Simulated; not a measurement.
# CaAu5: single points about a listed cell, part 2 of 2

A set of self-consistent runs on CaAu5 under moves of single atoms, further strains and shifts, swapped elements, distortions that keep the symmetry, to map its energy surface near the listed cell.

DFT PBE, scalar-relativistic, plane waves, PAW. The steps go on from the part before.

## 7. One atom moved

The COD entry's cell or inner coordinates are ideal or old and differ from later refinements, so a difference from it is no clean test against experiment.

What differs from the listed cell: atom 4 (Au) moved by 0.09 Å.

File input.yaml:

```yaml
crystal:
  lattice:
    - [0.0, 3.8735, 3.8735]
    - [3.8735, 0.0, 3.8735]
    - [3.8735, 3.8735, 0.0]
  atoms:
    - { symbol: Ca, position: [0.0, 0.0, 0.0] }
    - { symbol: Au, position: [0.75, 0.75, 0.75] }
    - { symbol: Au, position: [0.375, 0.875, 0.375] }
    - { symbol: Au, position: [0.3866174003, 0.3633825997, 0.8866174003] }
    - { symbol: Au, position: [0.375, 0.375, 0.375] }
    - { symbol: Au, position: [0.875, 0.375, 0.375] }
basis:
  ecutwfc: 420
kpoints:
  mp_grid: { grid: [8, 8, 8] }
hamiltonian:
  xc: pbe
scf:
  occupations: { method: gaussian, width: 0.1 }
output:
  forces: true
  stress: true
  eigenvalues: true
```

On the command line:

```
$ dft run input.yaml --threads 1 --pin off --max-ram 1331MiB --backend cpu --events-out ev --progress --plain --runs-dir out
```

What it wrote:

```text
Warning: RAYON_NUM_THREADS=1 ignored (pool sized by the plan → 1); use --threads N
Engine: dft, aarch64-unknown-linux-gnu
Pseudopotentials: kind: paw
Pseudopotential: Ca, paw, valence charge 10, recommended cutoff 420 eV (normal), Ca.paw
Pseudopotential: Au, paw, valence charge 19, recommended cutoff 420 eV (normal), Au.paw
Functional definition: PBE
  parameter kappa = 0.804
  parameter beta = 0.06672455060314922
  exchange = pbe_x(kappa = kappa, mu = beta*pi^2/3)
  correlation = pbe_c(beta = beta)
Crystal: 6 atoms, lattice volume = 116.236 Å³
Basis set: ecut = 420 eV, 2229 PW (Γ), exchange–correlation on 80×80×80 points (8 copies of the dense FFT grid, shifted against one another)
Bands: 63, of which v1, the nominal top of the filled ones, is band 53 counted from 1 (52 counted from 0)
Symmetry: 2 space group operations
Space group: Cm (ITA 8), of the structure as read, at distance tolerance 4.9e-5 Å
k-points: 150 of 512 (time reversal used)
Non-local potential: Ca, projectors of the file, l = 0: 3, l = 1: 2, l = 2: 2
Non-local potential: Au, projectors of the file, l = 0: 3, l = 1: 2, l = 2: 2, l = 3: 1
PAW form: soft (Blöchl's): semilocal exchange-correlation on the pseudo side does not see the compensation charge
PAW one-centre angular grid: Ca, 110 points (default); XC on 64 Gauss nodes
PAW one-centre angular grid: Au, 590 points (default); XC on 64 Gauss nodes
Initial density: superposition of atomic densities (neutral atoms: chi_scale 0, normalization atom), corrected by the library's trained network
Initial wavefunctions: pseudopotential atomic-orbital guess
Functional: x = pbe(κ = 0.804, μ = 0.2195149727645171), c = pbe(β = 0.06672455060314922)
SCF iter   1: F=—  HF=-67565.911820 eV  |F-HF|=—  |Δ(HF+E_count)|=         —  Δρ=2.41e-3  dr2=1.04e-2  ethr=1.77e-3  ⟨swp⟩=8.2  Hψ=40071  notcnv=0  defer=79
preconditioner: auto → Kerker (q_TF=auto, 2.682 Å⁻¹)  [metal: Δε(μ)=0.013 eV  Ē_g=9.894 eV  σ=0.100 eV  W_gap=0.08  n_scr=26 (ndim 8)  ℏωp=27.3 eV  f_vac=0.000  D(μ)=1.85/eV (n_scr^D=14)]
SCF iter   2: F=—  HF=-67565.912974 eV  |F-HF|=—  |Δ(HF+E_count)|=   1.15e-3  Δρ=9.89e-4  dr2=7.76e-4  ethr=9.87e-6  ⟨swp⟩=2.3  Hψ=14474  notcnv=0  defer=101
SCF iter   3: F=—  HF=-67565.913195 eV  |F-HF|=—  |Δ(HF+E_count)|=   2.21e-4  Δρ=5.09e-4  dr2=3.47e-4  ethr=7.39e-7  ⟨swp⟩=1.1  Hψ=9005  notcnv=0  defer=101
SCF iter   4: F=—  HF=-67565.913222 eV  |F-HF|=—  |Δ(HF+E_count)|=   2.71e-5  Δρ=1.13e-4  dr2=3.90e-5  ethr=3.30e-7  ⟨swp⟩=2.0  Hψ=13314  notcnv=0  defer=101
SCF iter   5: F=—  HF=-67565.913260 eV  |F-HF|=—  |Δ(HF+E_count)|=   3.76e-5  Δρ=5.53e-5  dr2=8.18e-6  ethr=3.71e-8  ⟨swp⟩=2.6  Hψ=15109  notcnv=0  defer=101
SCF iter   6: F=—  HF=-67565.913258 eV  |F-HF|=—  |Δ(HF+E_count)|=   1.48e-6  Δρ=1.85e-5  dr2=9.29e-7  ethr=7.79e-9  ⟨swp⟩=2.3  Hψ=13014  notcnv=0  defer=101
SCF iter   7: F=-67565.913258 eV  HF=-67565.913258 eV  |F-HF|=5.25e-8  |Δ(HF+E_count)|=   2.47e-7  Δρ=5.97e-6  dr2=7.83e-8  ethr=9.52e-11  ⟨swp⟩=7.8  Hψ=43735  notcnv=0
SCF 1 converged in 7 iterations: F = -67565.913258 eV  dr2 = 7.83e-8
SCF converged after 7 iterations
Free energy (F): -67565.913258 eV
Harris-Foulkes:  -67565.913258 eV  (|F-HF|=5.25e-8)
Internal energy: -67565.904040 eV  (E = F + TS)
E sigma→0 (E₀):  -67565.908649 eV
Entropy (-TS):   -0.009218 eV (-1.536 meV/atom)
Fermi energy:    17.166315 eV
--- Per-component energies (eV) ---
  E_band       = -1442.315961
  E_kinetic    = 3304.913963
  E_local      = -11182.943391  (includes V_loc(G=0)·N_el)
  E_nonlocal   = 429.665806
  E_hartree    = 4713.941385
  E_xc         = -1280.187841
  E_vxc        = -1551.121267  (∫ρ·V_xc dr)
  E_paw        = -49390.145761  (= ΣΔE_a)
  E_vpaw       = -1870.713657  (= ΣTr[D̂ρ^β])
  E_aug_tail   = 0.007005  (compensation charges beyond the density's cutoff)
  E_ewald      = -14161.155206
  E_smearing   = -0.009218  (= −TS)
  E_closure    = 0.000000  (closes the sum)
  Σ components = -67565.913258   (vs F -67565.913258, Δ=0.00e0)
--- Forces (eV/Å), atoms counted from 1 ---
  atom   1  Ca    -0.03705585     0.07558179     0.03705585
  atom   2  Au    -0.01567179     0.01729238     0.01567179
  atom   3  Au    -0.12098520     0.47051087    -0.52098720
  atom   4  Au    -0.46837696    -0.91879671     0.46837696
  atom   5  Au     0.52098720     0.47051087     0.12098520
  atom   6  Au     0.12110358    -0.11509421    -0.12110358
  max |Σ_I F_I| component: 4.99e-6 eV/Å
--- Stress (GPa, compression-positive) ---
        5.244318       0.087420      -0.056465
        0.087420       5.552167      -0.087420
       -0.056465      -0.087420       5.244318
  P = ⅓ Tr σ = 5.3469 GPa (53.469 kbar)
--- Band table (eV; the first three rows and the last of 150) ---
  k-point 0: bands = ["-88.7797", "-88.7631", "-88.7600", "-88.7596", "-88.0115", "-40.5109", "-40.3026", "-40.3006", "-40.2995", "-40.2187", "-40.2187", "-40.1203", "-40.1184", "-40.1181", "-40.1060", "-40.1025", "-40.1022", "-39.4623", "-39.4610", "-39.4581", "-24.0680", "-5.1002", "-5.0982", "-5.0979", "7.5843", "9.7361", "10.1465", "10.1504", "10.1540", "11.0464", "11.0605", "11.4200", "11.4203", "11.4331", "12.9958", "13.0020", "13.1027", "13.1100", "13.1287", "13.6328", "13.6352", "13.6442", "13.9504", "13.9860", "14.0136", "14.0181", "14.0196", "15.4445", "15.4699", "15.4756", "16.5692", "17.2220", "17.2648", "17.3127", "18.8229", "19.1586", "19.1920", "20.6836", "20.7333", "20.7809", "22.9517", "22.9550", "22.9812"]
  k-point 1: bands = ["-88.7791", "-88.7637", "-88.7600", "-88.7596", "-88.0115", "-40.5028", "-40.3032", "-40.2972", "-40.2950", "-40.2172", "-40.2170", "-40.1280", "-40.1227", "-40.1197", "-40.1080", "-40.1057", "-40.1024", "-39.4623", "-39.4610", "-39.4581", "-24.0680", "-5.1002", "-5.0987", "-5.0981", "7.7173", "9.8314", "10.1876", "10.2223", "10.2230", "11.0907", "11.1071", "11.3763", "11.4641", "11.4710", "12.9323", "12.9420", "13.0679", "13.1179", "13.1199", "13.5688", "13.5700", "13.6425", "13.8014", "13.8229", "13.8401", "14.1813", "14.1971", "15.1504", "15.1859", "15.4723", "15.8110", "17.2076", "17.3418", "17.4111", "19.0916", "19.1485", "19.1808", "20.8489", "20.9249", "21.1379", "22.7640", "22.7924", "22.9616"]
  k-point 2: bands = ["-88.7775", "-88.7653", "-88.7600", "-88.7595", "-88.0115", "-40.4815", "-40.3032", "-40.2887", "-40.2850", "-40.2120", "-40.2114", "-40.1514", "-40.1349", "-40.1285", "-40.1109", "-40.1106", "-40.1024", "-39.4622", "-39.4611", "-39.4581", "-24.0679", "-5.1012", "-5.0997", "-5.0979", "8.0793", "10.0830", "10.3139", "10.4041", "10.4073", "11.2283", "11.2448", "11.2744", "11.6049", "11.6070", "12.7603", "12.8087", "12.8190", "12.9850", "13.0247", "13.4132", "13.4941", "13.5040", "13.6254", "13.7427", "13.7460", "14.2360", "14.2697", "14.5758", "14.6137", "14.6269", "15.4722", "16.9174", "17.5453", "17.6130", "19.1438", "19.1942", "19.6369", "20.9780", "21.0343", "21.2209", "22.5302", "22.5542", "23.7370"]
  k-point 149: bands = ["-88.7729", "-88.7682", "-88.7613", "-88.7600", "-88.0115", "-40.3935", "-40.3599", "-40.2384", "-40.2380", "-40.2044", "-40.1958", "-40.1810", "-40.1750", "-40.1662", "-40.1494", "-40.1132", "-40.1089", "-39.4623", "-39.4610", "-39.4582", "-24.0676", "-5.1043", "-5.0996", "-5.0989", "9.6747", "9.8739", "11.1204", "11.2444", "11.2929", "11.3558", "11.4126", "11.8453", "12.0422", "12.0527", "12.1504", "12.2375", "12.2545", "12.4266", "12.4509", "12.5655", "12.7312", "12.7753", "13.3735", "13.5811", "13.6081", "13.6085", "13.8319", "14.1021", "14.1160", "14.3844", "14.3851", "15.5729", "17.3194", "17.3295", "18.2870", "20.3776", "20.6883", "20.7164", "21.7043", "22.2177", "23.5104", "24.0491", "24.0492"]
```

It took 2.8 min on 1 thread of an Arm CPU, shared host; peak memory 0.88 GiB.

Sizes of the forces (eV/Å): Ca1 0.09, Au2 0.03, Au3 0.71, Au4 1.13, Au5 0.71, Au6 0.21.

## 8. Summary of results

The summary covers parts 1 to 2.

```
step                                         case  energy (meV/atom)  pressure (GPa)  largest force (eV/Å)  gap on the mesh (eV)
                         listed cell, run earlier                  0             5.1                  0.14                  0.00
   2               a distortion of lower symmetry             +158.7            21.3                  1.30                  0.00
   3              a change within the space group            +1997.3            62.2                 25.58                  0.00
   5  one element swapped, cell strained: Au → Ir                n/a           -15.5                  0.16                  0.00
   6              a change within the space group             +170.0             5.7                  4.58                  0.00
   7                               one atom moved               +7.5             5.3                  1.13                  0.00
```

Energies are counted from the listed cell, with the smearing taken to zero. Other atoms or functionals have another zero of energy (n/a). A gap of 0.00 means none on the mesh at this level.

In words: At the listed geometry the pressure is 5.1 GPa and the largest force 0.14 eV/Å: not this functional's equilibrium. The comparable points lie above the listed cell. The costliest is step 3, at 1997 meV/atom. Among the distorted cells of the listed formula and level the largest force, 25.58 eV/Å, comes in step 3, shared by 4 atoms. The distorted cells of the listed formula and level show no gap on the mesh. Spin-orbit coupling is left out for Au, Ir. Where forces pass 15 eV/Å atoms stand far too close, the PAW spheres overlap strongly and those numbers are rough.
